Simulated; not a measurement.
# Ta2Si: other elements on the same sites, part 3 of 4

The structure type of Ta2Si is kept and its elements are changed: Si → Sn, Ta → V; Ta → W. Wanted are volume, gap and formation energy of each.

DFT PBEsol, scalar-relativistic, plane waves, PAW.

### Step 5. Full relaxation (V2Sn)

input.yaml reads:

```yaml
crystal:
  lattice:
    - [-3.0028385858, 3.0028385858, 2.7488006539]
    - [3.0028385858, -3.0028385858, 2.7488006539]
    - [3.0028385858, 3.0028385858, -2.7488006539]
  atoms:
    - { symbol: V, position: [0.6239390024, 0.8760609976, 0.5] }
    - { symbol: V, position: [0.8760609976, 0.3760609976, 0.2521219953] }
    - { symbol: V, position: [0.3760609976, 0.1239390024, 0.5] }
    - { symbol: V, position: [0.1239390024, 0.6239390024, 0.7478780047] }
    - { symbol: Sn, position: [0.25, 0.25, 0.0] }
    - { symbol: Sn, position: [0.75, 0.75, 0.0] }
basis:
  ecutwfc: 420
kpoints:
  mp_grid: { grid: [10, 10, 10] }
hamiltonian:
  xc: pbesol
scf:
  occupations: { method: gaussian, width: 0.1 }
output:
  forces: true
  stress: true
  eigenvalues: true
relax:
  adjacent_minimum: "off"
  f_tol: 0.01
  max_steps: 60
  cell: { stress_tol: 0.1 }
```

Started as:

```sh
$ dft run input.yaml --threads 1 --pin off --max-ram 2560MiB --backend cpu --events-out ev --progress --plain --runs-dir out
```

The log of the run:

```text
Warning: RAYON_NUM_THREADS=1 ignored (pool sized by the plan → 1); use --threads N
Engine: dft, x86_64-unknown-linux-gnu
Pseudopotentials: kind: paw
Pseudopotential: V, paw, valence charge 13, recommended cutoff 420 eV (normal), V.paw
Pseudopotential: Sn, paw, valence charge 14, recommended cutoff 420 eV (normal), Sn.paw
Functional definition: PBEsol
  exchange = pbesol_x
  correlation = pbesol_c
Crystal: 6 atoms, lattice volume = 99.144 Å³
Basis set: ecut = 420 eV, 1937 PW (Γ), exchange–correlation on 72×72×72 points (8 copies of the dense FFT grid, shifted against one another)
Bands: 48, of which v1, the nominal top of the filled ones, is band 40 counted from 1 (39 counted from 0)
Symmetry: 16 space group operations
Space group: I4/mcm (ITA 140), of the structure as read, at distance tolerance 4.6e-5 Å
k-points: 102 of 1000
Non-local potential: V, projectors of the file, l = 0: 3, l = 1: 2, l = 2: 3, l = 3: 1
Non-local potential: Sn, projectors of the file, l = 0: 2, l = 1: 2, l = 2: 2, l = 3: 2
PAW form: soft (Blöchl's): semilocal exchange-correlation on the pseudo side does not see the compensation charge
PAW frozen core: V, regenerated for the run's functional, and the local potential with it (the file was generated under x = pbe(κ = 0.804, μ = 0.2195149727645171), c = pbe(β = 0.06672455060314922))
PAW frozen core: Sn, regenerated for the run's functional, and the local potential with it (the file was generated under x = pbe(κ = 0.804, μ = 0.2195149727645171), c = pbe(β = 0.06672455060314922))
PAW one-centre angular grid: V, 590 points (default); XC on 64 Gauss nodes
PAW one-centre angular grid: Sn, 590 points (default); XC on 64 Gauss nodes
Initial density: superposition of atomic densities (neutral atoms: chi_scale 0, normalization atom), corrected by the library's trained network
Initial wavefunctions: pseudopotential atomic-orbital guess
Functional: x = pbesol(κ = 0.804, μ = 0.12345679012345678), c = pbesol(β = 0.046)
SCF iter   1: F=—  HF=-23439.123887 eV  |F-HF|=—  |Δ(HF+E_count)|=         —  Δρ=1.22e-2  dr2=1.01e-1  ethr=1.77e-3  ⟨swp⟩=6.1  Hψ=17382  notcnv=0
preconditioner: auto → Kerker (q_TF=auto, 2.632 Å⁻¹)  [metal: Δε(μ)=0.005 eV  Ē_g=11.864 eV  σ=0.100 eV  W_gap=0.03  n_scr=34 (ndim 8)  ℏωp=25.8 eV  f_vac=0.000  D(μ)=3.68/eV (n_scr^D=18)]
SCF iter   2: F=—  HF=-23439.100053 eV  |F-HF|=—  |Δ(HF+E_count)|=   2.38e-2  Δρ=4.86e-3  dr2=1.63e-2  ethr=1.27e-4  ⟨swp⟩=2.0  Hψ=7191  notcnv=0  defer=172
SCF iter   3: F=—  HF=-23439.096521 eV  |F-HF|=—  |Δ(HF+E_count)|=   3.53e-3  Δρ=1.41e-3  dr2=1.74e-3  ethr=2.03e-5  ⟨swp⟩=2.0  Hψ=5719  notcnv=0  defer=172
SCF iter   4: F=—  HF=-23439.096260 eV  |F-HF|=—  |Δ(HF+E_count)|=   2.60e-4  Δρ=2.92e-4  dr2=9.67e-5  ethr=2.18e-6  ⟨swp⟩=2.0  Hψ=6068  notcnv=0  defer=172
SCF iter   5: F=—  HF=-23439.096234 eV  |F-HF|=—  |Δ(HF+E_count)|=   2.69e-5  Δρ=8.23e-5  dr2=8.67e-6  ethr=1.21e-7  ⟨swp⟩=2.0  Hψ=5950  notcnv=0  defer=172
SCF iter   6: F=—  HF=-23439.096232 eV  |F-HF|=—  |Δ(HF+E_count)|=   1.15e-6  Δρ=2.36e-5  dr2=6.62e-7  ethr=1.08e-8  ⟨swp⟩=2.0  Hψ=7192  notcnv=0  defer=172
SCF iter   7: F=-23439.096232 eV  HF=-23439.096232 eV  |F-HF|=1.10e-8  |Δ(HF+E_count)|=   1.04e-7  Δρ=4.83e-6  dr2=1.79e-8  ethr=1.25e-10  ⟨swp⟩=10.4  Hψ=19807  notcnv=0
SCF 1 converged in 7 iterations: F = -23439.096232 eV  dr2 = 1.79e-8
relax step   1: F+E_penalty+E_count = -23439.09623235 eV  Δ(F+E_penalty+E_count) = +0.000e0 eV  max|allowed force component| = 7.766e-3 eV/Å  Δτ_max = 0.0000 Å  P = +0.138 GPa  Ω = 99.144 Å³  (7 SCF iters, dr2 threshold 1.00e-7 eV, accepted)
Crystal: 6 atoms, lattice volume = 99.405 Å³
Initial density: handed on by an earlier stage of this run
Initial wavefunctions: those handed on with the density
iter 1 solved again at ethr=2.11e-7 eV; its pass at ethr=3.10e-3 eV (dr2=1.69e-4 eV) is discarded
SCF iter   1: F=—  HF=-23439.096193 eV  |F-HF|=—  |Δ(HF+E_count)|=         —  Δρ=3.30e-4  dr2=1.75e-4  ethr=2.11e-7  ⟨swp⟩=2.9  Hψ=23129  notcnv=0
preconditioner: auto → Kerker (q_TF=auto, 2.631 Å⁻¹)  [metal: Δε(μ)=0.011 eV  Ē_g=11.772 eV  σ=0.100 eV  W_gap=0.06  n_scr=34 (ndim 8)  ℏωp=25.8 eV  f_vac=0.000  D(μ)=3.88/eV (n_scr^D=34)]
SCF iter   2: F=—  HF=-23439.096153 eV  |F-HF|=—  |Δ(HF+E_count)|=   4.03e-5  Δρ=1.90e-4  dr2=7.61e-5  ethr=2.11e-7  ⟨swp⟩=1.2  Hψ=4914  notcnv=0
SCF iter   3: F=—  HF=-23439.096128 eV  |F-HF|=—  |Δ(HF+E_count)|=   2.45e-5  Δρ=4.53e-5  dr2=4.11e-6  ethr=9.52e-8  ⟨swp⟩=2.0  Hψ=6265  notcnv=0
iter 4 did not close the SCF: its close was put off for the readings that it lacked (scf_convergence_deferred on its scf_iter line)
SCF iter   4: F=-23439.096127 eV  HF=-23439.096127 eV  |F-HF|=1.03e-7  |Δ(HF+E_count)|=   1.48e-6  Δρ=1.44e-5  dr2=1.49e-7  ethr=5.14e-9  ⟨swp⟩=2.0  Hψ=6356  notcnv=0
iter 5 did not close the SCF: its close was put off for the readings that it lacked (scf_convergence_deferred on its scf_iter line)
SCF iter   5: F=-23439.096127 eV  HF=-23439.096127 eV  |F-HF|=6.01e-9  |Δ(HF+E_count)|=   2.43e-8  Δρ=4.74e-6  dr2=1.20e-8  ethr=1.86e-10  ⟨swp⟩=2.5  Hψ=8870  notcnv=0
SCF iter   6: F=-23439.096127 eV  HF=-23439.096127 eV  |F-HF|=8.00e-11  |Δ(HF+E_count)|=  4.58e-10  Δρ=1.01e-6  dr2=5.66e-10  ethr=1.50e-11  ⟨swp⟩=1.5  Hψ=13524  notcnv=0
SCF 2 converged in 6 iterations: F = -23439.096127 eV  dr2 = 5.66e-10
relax step   2: F+E_penalty+E_count = -23439.09612659 eV  Δ(F+E_penalty+E_count) = +1.058e-4 eV  max|allowed force component| = 9.709e-3 eV/Å  Δτ_max = 0.0001 Å  P = -0.243 GPa  Ω = 99.405 Å³  energy of the carried Pulay correction = -1.214e-4 eV  (6 SCF iters, dr2 threshold 2.55e-7 eV, accepted)
Crystal: 6 atoms, lattice volume = 99.259 Å³
iter 1 solved again at ethr=5.40e-8 eV; its pass at ethr=3.10e-3 eV (dr2=4.32e-5 eV) is discarded
SCF iter   1: F=—  HF=-23439.096359 eV  |F-HF|=—  |Δ(HF+E_count)|=         —  Δρ=1.42e-4  dr2=4.87e-5  ethr=5.40e-8  ⟨swp⟩=2.7  Hψ=22407  notcnv=0
preconditioner: auto → Kerker (q_TF=auto, 2.632 Å⁻¹)  [metal: Δε(μ)=0.011 eV  Ē_g=11.770 eV  σ=0.100 eV  W_gap=0.06  n_scr=34 (ndim 8)  ℏωp=25.8 eV  f_vac=0.000  D(μ)=3.87/eV (n_scr^D=34)]
SCF iter   2: F=—  HF=-23439.096345 eV  |F-HF|=—  |Δ(HF+E_count)|=   1.36e-5  Δρ=8.63e-5  dr2=2.03e-5  ethr=5.40e-8  ⟨swp⟩=1.7  Hψ=4985  notcnv=0
SCF iter   3: F=—  HF=-23439.096339 eV  |F-HF|=—  |Δ(HF+E_count)|=   6.21e-6  Δρ=2.04e-5  dr2=9.30e-7  ethr=2.54e-8  ⟨swp⟩=2.0  Hψ=6306  notcnv=0
iter 4 did not close the SCF: its close was put off for the readings that it lacked (scf_convergence_deferred on its scf_iter line)
SCF iter   4: F=-23439.096338 eV  HF=-23439.096338 eV  |F-HF|=2.22e-8  |Δ(HF+E_count)|=   2.78e-7  Δρ=7.76e-6  dr2=4.15e-8  ethr=1.16e-9  ⟨swp⟩=2.0  Hψ=6331  notcnv=0
iter 5 did not close the SCF: its close was put off for the readings that it lacked (scf_convergence_deferred on its scf_iter line)
SCF iter   5: F=-23439.096338 eV  HF=-23439.096338 eV  |F-HF|=1.59e-9  |Δ(HF+E_count)|=   5.71e-9  Δρ=1.99e-6  dr2=2.14e-9  ethr=5.18e-11  ⟨swp⟩=2.1  Hψ=8154  notcnv=0
SCF iter   6: F=-23439.096338 eV  HF=-23439.096338 eV  |F-HF|=1.46e-11  |Δ(HF+E_count)|=  6.48e-10  Δρ=4.17e-7  dr2=1.20e-10  ethr=2.68e-12  ⟨swp⟩=1.0  Hψ=13912  notcnv=0
SCF 3 converged in 6 iterations: F = -23439.096338 eV  dr2 = 1.20e-10
relax step   3: F+E_penalty+E_count = -23439.09633846 eV  Δ(F+E_penalty+E_count) = -2.119e-4 eV  max|allowed force component| = 7.204e-3 eV/Å  Δτ_max = 0.0001 Å  P = -0.033 GPa  Ω = 99.259 Å³  energy of the carried Pulay correction = -5.529e-5 eV  (6 SCF iters, dr2 threshold 2.47e-7 eV, accepted)
Initial wavefunctions: pseudopotential atomic-orbital guess (no wavefunctions were taken with the density)
iter 1 solved again at ethr=1.74e-7 eV; its pass at ethr=3.10e-3 eV (dr2=1.39e-4 eV) is discarded
SCF iter   1: F=—  HF=-23439.096389 eV  |F-HF|=—  |Δ(HF+E_count)|=         —  Δρ=1.15e-5  dr2=3.71e-9  ethr=1.74e-7  ⟨swp⟩=3.4  Hψ=29505  notcnv=0
eigensolver tolerance schedule: the retry pair's looser diagonalisation over-reported the residual by 37618.09 of it (diagonalisation noise at an unbounded share of the residual, at the tolerance the schedule requests for it); recorded, not acted on — ethr = c·dr2/N_el stays at c = 1.0e-1
preconditioner: auto → Kerker (q_TF=auto, 2.632 Å⁻¹)  [metal: Δε(μ)=0.011 eV  Ē_g=11.773 eV  σ=0.100 eV  W_gap=0.06  n_scr=34 (ndim 8)  ℏωp=25.8 eV  f_vac=0.000  D(μ)=3.87/eV (n_scr^D=34)]
SCF iter   2: F=—  HF=-23439.096389 eV  |F-HF|=—  |Δ(HF+E_count)|=   2.56e-7  Δρ=5.88e-6  dr2=1.07e-9  ethr=4.63e-12  ⟨swp⟩=3.9  Hψ=12278  notcnv=0
iter 3 did not close the SCF: its close was put off for the readings that it lacked (scf_convergence_deferred on its scf_iter line)
SCF iter   3: F=-23439.096389 eV  HF=-23439.096389 eV  |F-HF|=9.82e-11  |Δ(HF+E_count)|=   1.56e-9  Δρ=8.44e-7  dr2=1.05e-10  ethr=1.34e-12  ⟨swp⟩=2.0  Hψ=5991  notcnv=0
iter 4 did not close the SCF: its close was put off for the readings that it lacked (scf_convergence_deferred on its scf_iter line)
SCF iter   4: F=-23439.096389 eV  HF=-23439.096389 eV  |F-HF|=7.28e-12  |Δ(HF+E_count)|=  4.37e-11  Δρ=6.73e-8  dr2=2.21e-12  ethr=1.00e-12  ⟨swp⟩=1.0  Hψ=4896  notcnv=0
iter 5 did not close the SCF: its close was put off for the readings that it lacked (scf_convergence_deferred on its scf_iter line)
SCF iter   5: F=-23439.096389 eV  HF=-23439.096389 eV  |F-HF|=3.64e-12  |Δ(HF+E_count)|=  3.64e-12  Δρ=3.88e-8  dr2=6.72e-13  ethr=1.00e-12  ⟨swp⟩=1.0  Hψ=4896  notcnv=0
iter 6 did not close the SCF: its close was put off for the readings that it lacked (scf_convergence_deferred on its scf_iter line)
SCF iter   6: F=-23439.096389 eV  HF=-23439.096389 eV  |F-HF|=0.00e0  |Δ(HF+E_count)|=  3.64e-12  Δρ=9.52e-9  dr2=8.93e-14  ethr=1.00e-12  ⟨swp⟩=1.0  Hψ=4896  notcnv=0
SCF iter   7: F=-23439.096389 eV  HF=-23439.096389 eV  |F-HF|=7.28e-12  |Δ(HF+E_count)|=  7.28e-12  Δρ=1.92e-9  dr2=4.06e-15  ethr=1.00e-12  ⟨swp⟩=1.3  Hψ=10387  notcnv=0
SCF 4 converged in 7 iterations: F = -23439.096389 eV  dr2 = 4.06e-15
relax step   4: F+E_penalty+E_count = -23439.09638913 eV  Δ(F+E_penalty+E_count) = -5.067e-5 eV  max|allowed force component| = 7.208e-3 eV/Å  Δτ_max = 0.0000 Å  P = -0.033 GPa  Ω = 99.259 Å³  stress off target by 4.55e-2 GPa  SCF on the basis re-selected at this cell (its energy is not comparable with the rows above)  (7 SCF iters)
basis re-selected at this cell: Δ(F+E_penalty+E_count) = -5.067e-5 eV, ΔP = -0.000 GPa vs the last step (what re-selecting the basis moved, of the pressure what is left beyond the Pulay correction that the steps carried, after the strain that the cell walked since its last selection, with what the two solves' SCF thresholds leave and, on support functions, any second-order correction that the steps lacked; it is no measure of the basis error at this ecutwfc). This SCF's stress stands 4.55e-2 GPa from its target on what of the cell is left free (relax.cell.stress_tol is 1.00e-1 GPa) and its largest allowed force component is 7.21e-3 eV/Å (relax.f_tol is 1.00e-2 eV/Å): within both
SCF converged after 7 iterations
Free energy (F): -23439.096389 eV
Harris-Foulkes:  -23439.096389 eV  (|F-HF|=7.28e-12)
Internal energy: -23439.077028 eV  (E = F + TS)
E sigma→0 (E₀):  -23439.086709 eV
Entropy (-TS):   -0.019361 eV (-3.227 meV/atom)
Fermi energy:    15.220257 eV
--- Per-component energies (eV) ---
  E_band       = -704.172013
  E_kinetic    = 1729.683906
  E_local      = -5385.298054  (includes V_loc(G=0)·N_el)
  E_nonlocal   = -225.875208
  E_hartree    = 2775.194338
  E_xc         = -1276.714068
  E_vxc        = -854.208481  (∫ρ·V_xc dr)
  E_paw        = -12488.139150  (= ΣΔE_a)
  E_vpaw       = -1518.863889  (= ΣTr[D̂ρ^β])
  E_aug_tail   = 0.001038  (compensation charges beyond the density's cutoff)
  E_ewald      = -8569.098226
  E_core_change = 1.168396  (= ΣΔE_core)
  E_smearing   = -0.019361  (= −TS)
  E_closure    = -0.000000  (closes the sum)
  Σ components = -23439.096389   (vs F -23439.096389, Δ=0.00e0)
--- Forces (eV/Å), atoms counted from 1 ---
  atom   1  V      0.00720814    -0.00720814     0.00000000
  atom   2  V      0.00720814     0.00720814    -0.00000000
  atom   3  V     -0.00720814     0.00720814    -0.00000000
  atom   4  V     -0.00720814    -0.00720814     0.00000000
  atom   5  Sn    -0.00000000     0.00000000     0.00000000
  atom   6  Sn    -0.00000000    -0.00000000    -0.00000000
  max |Σ_I F_I| component: 3.47e-17 eV/Å
--- Stress (GPa, compression-positive) ---
       -0.045514       0.000000      -0.000000
        0.000000      -0.045514      -0.000000
       -0.000000      -0.000000      -0.007693
  P = ⅓ Tr σ = -0.0329 GPa (-0.329 kbar)
--- Band table (eV; the first three rows and the last of 102) ---
  k-point 0: bands = ["-48.6657", "-48.6407", "-48.3061", "-48.3061", "-23.0976", "-23.0936", "-22.7356", "-22.6673", "-22.6673", "-22.5854", "-22.4598", "-22.4598", "-22.4480", "-22.4409", "-21.5262", "-21.5262", "-6.5476", "-6.2297", "-6.2297", "-5.9421", "-5.9358", "-5.9058", "-5.8840", "-5.8840", "-5.8778", "-5.6817", "4.2347", "9.8213", "10.7206", "12.2754", "12.2754", "12.5766", "12.5766", "13.1448", "13.2101", "13.4247", "13.7365", "13.7365", "14.5307", "15.2101", "15.4925", "16.2238", "16.2238", "16.2609", "16.2609", "16.7076", "17.1127", "17.9417"]
  k-point 1: bands = ["-48.6653", "-48.6409", "-48.3063", "-48.3061", "-23.0960", "-23.0945", "-22.7370", "-22.6671", "-22.6669", "-22.5860", "-22.4599", "-22.4577", "-22.4466", "-22.4426", "-21.5276", "-21.5261", "-6.5472", "-6.2305", "-6.2286", "-5.9410", "-5.9370", "-5.9064", "-5.8842", "-5.8836", "-5.8787", "-5.6820", "4.2997", "9.7695", "10.6691", "11.7687", "12.3498", "12.6003", "12.6876", "13.1607", "13.2815", "13.5203", "13.7302", "13.8043", "14.6235", "15.1358", "15.4847", "16.2062", "16.2266", "16.2398", "16.2649", "16.7033", "17.1805", "18.0828"]
  k-point 2: bands = ["-48.6642", "-48.6415", "-48.3068", "-48.3061", "-23.0970", "-23.0912", "-22.7405", "-22.6667", "-22.6664", "-22.5874", "-22.4602", "-22.4526", "-22.4470", "-22.4427", "-21.5311", "-21.5260", "-6.5463", "-6.2327", "-6.2258", "-5.9403", "-5.9382", "-5.9079", "-5.8848", "-5.8827", "-5.8812", "-5.6829", "4.4828", "9.6483", "10.5442", "10.8960", "12.5495", "12.6666", "12.9685", "13.1234", "13.2054", "13.7106", "13.7387", "13.9284", "14.8308", "15.0169", "15.4150", "16.1161", "16.2181", "16.2758", "16.3152", "16.6933", "17.2885", "17.9769"]
  k-point 101: bands = ["-48.6569", "-48.6454", "-48.3081", "-48.3081", "-23.1091", "-23.0589", "-22.7652", "-22.6651", "-22.6651", "-22.5963", "-22.4834", "-22.4400", "-22.4400", "-22.4148", "-21.5380", "-21.5380", "-6.5401", "-6.2254", "-6.2254", "-5.9649", "-5.9176", "-5.9147", "-5.9003", "-5.8831", "-5.8831", "-5.6886", "5.7031", "9.3285", "9.3756", "10.4239", "10.4239", "12.5929", "13.5030", "13.5030", "13.5140", "14.1056", "14.3158", "14.4227", "14.6506", "14.6506", "15.5058", "15.5058", "15.5199", "16.2902", "16.3097", "16.9266", "17.3058", "17.3815"]
--- Relaxed structure (3 steps of the walk, 3 accepted, 1 SCFs on fresh bases) ---
  F+E_penalty+E_count = -23439.09638913 eV   max|allowed force component| = 7.208e-3 eV/Å   (the final SCF, on the basis selected at the relaxed cell)
  cell:  # Å, volume = 99.2595 Å³
    - [-3.002196298718068, 3.002196298718068, 2.7531756005993056]
    - [3.002196298718068, -3.002196298718068, 2.7531756005993056]
    - [3.002196298718068, 3.002196298718068, -2.7531756005993056]
  atoms:
    - { symbol: V, position: [0.62391493043322, 0.8760850695667802, 0.5] }
    - { symbol: V, position: [0.8760850695667802, 0.3760850695667801, 0.2521701391335601] }
    - { symbol: V, position: [0.37608506956678, 0.12391493043321997, 0.5] }
    - { symbol: V, position: [0.12391493043321997, 0.62391493043322, 0.74782986086644] }
    - { symbol: Sn, position: [0.25000000000000006, 0.25000000000000006, 1.128309661744451e-21] }
    - { symbol: Sn, position: [0.7500000000000001, 0.7500000000000001, 1.1283096617444553e-21] }
```

Run time: 52 s. Hardware: 1 thread of Intel Xeon 6975P-C (Granite Rapids), shared host; peak memory 0.69 GiB.

Step by step:

```csv
step,energy from step 1 (eV/cell),largest force component (eV/Å),pressure (GPa),volume (Å³)
1,0.0000,0.0078,0.14,99.14
2,0.0001,0.0097,-0.24,99.41
3,-0.0001,0.0072,-0.03,99.26
4,-0.0002,0.0072,-0.03,99.26
```

Step 1 is the start. Step 4 repeats the geometry before it on a plane-wave basis chosen anew for that cell, so its energy need not be comparable with the rows above.

Lengths and angles in the start's conventional setting:

|  | before | after | change |
| --- | --- | --- | --- |
| a (Å) | 6.006 | 6.004 | 0.0 % |
| b (Å) | 6.006 | 6.004 | 0.0 % |
| c (Å) | 5.498 | 5.506 | +0.2 % |
| volume (Å³/atom) | 16.52 | 16.54 | +0.1 % |
| shortest distance (Å) | 2.105 | 2.104 | 0.0 % |
| space group (0.01 Å) | I4/mcm | I4/mcm | same |

Forces and stress were held to the start's 16 operations: a distortion of lower symmetry was not tested.

### Step 6. Swap Ta → W

SiW2 starts from the relaxed positions of Ta2Si, with all lengths scaled by 0.976, a guess from tabulated radii.

### Step 7. A first look at the start (SiW2)

input.yaml reads:

```yaml
crystal:
  lattice:
    - [-2.99347906, 2.99347906, 2.4583897815]
    - [2.99347906, -2.99347906, 2.4583897815]
    - [2.99347906, 2.99347906, -2.4583897815]
  atoms:
    - { symbol: W, position: [0.6630661939, 0.8369338061, 0.5] }
    - { symbol: W, position: [0.8369338061, 0.3369338061, 0.1738676123] }
    - { symbol: W, position: [0.3369338061, 0.1630661939, 0.5] }
    - { symbol: W, position: [0.1630661939, 0.6630661939, 0.8261323877] }
    - { symbol: Si, position: [0.25, 0.25, 0.0] }
    - { symbol: Si, position: [0.75, 0.75, 0.0] }
basis:
  ecutwfc: 420
kpoints:
  mp_grid: { grid: [6, 6, 6] }
hamiltonian:
  xc: pbesol
scf:
  occupations: { method: gaussian, width: 0.1 }
output:
  forces: true
  stress: true
  eigenvalues: true
```

Started as:

```sh
$ dft run input.yaml --threads 1 --pin off --max-ram 2560MiB --backend cpu --events-out ev --progress --plain --runs-dir out
```

The log of the run, shortened:

```text
[...]
SCF converged after 6 iterations
Free energy (F): -42270.292861 eV
[...]
E sigma→0 (E₀):  -42270.282316 eV
Entropy (-TS):   -0.021091 eV (-3.515 meV/atom)
Fermi energy:    19.646017 eV
[...]
--- Forces (eV/Å), atoms counted from 1 ---
  atom   1  W      0.34726271    -0.34726271     0.00000000
  atom   2  W      0.34726271     0.34726271     0.00000000
  atom   3  W     -0.34726271     0.34726271     0.00000000
  atom   4  W     -0.34726271    -0.34726271     0.00000000
  atom   5  Si     0.00000000     0.00000000     0.00000000
  atom   6  Si     0.00000000     0.00000000     0.00000000
[...]
--- Stress (GPa, compression-positive) ---
       -8.027217       0.000000       0.000000
        0.000000      -8.027217       0.000000
        0.000000       0.000000      -5.200539
  P = ⅓ Tr σ = -7.0850 GPa (-70.850 kbar)
--- Band table (eV; the first three rows and the last of 30) ---
[...]
```

Wall time 2.7 s (1 thread of Intel Xeon 6975P-C (Granite Rapids), shared host); peak memory 0.44 GiB.

The probe gives pressure -7.1 GPa, largest force 0.49 eV/Å, gap on this mesh none (metal). By this gap the next run takes a mesh of 10×10×10.

[end of part 3 of 4]
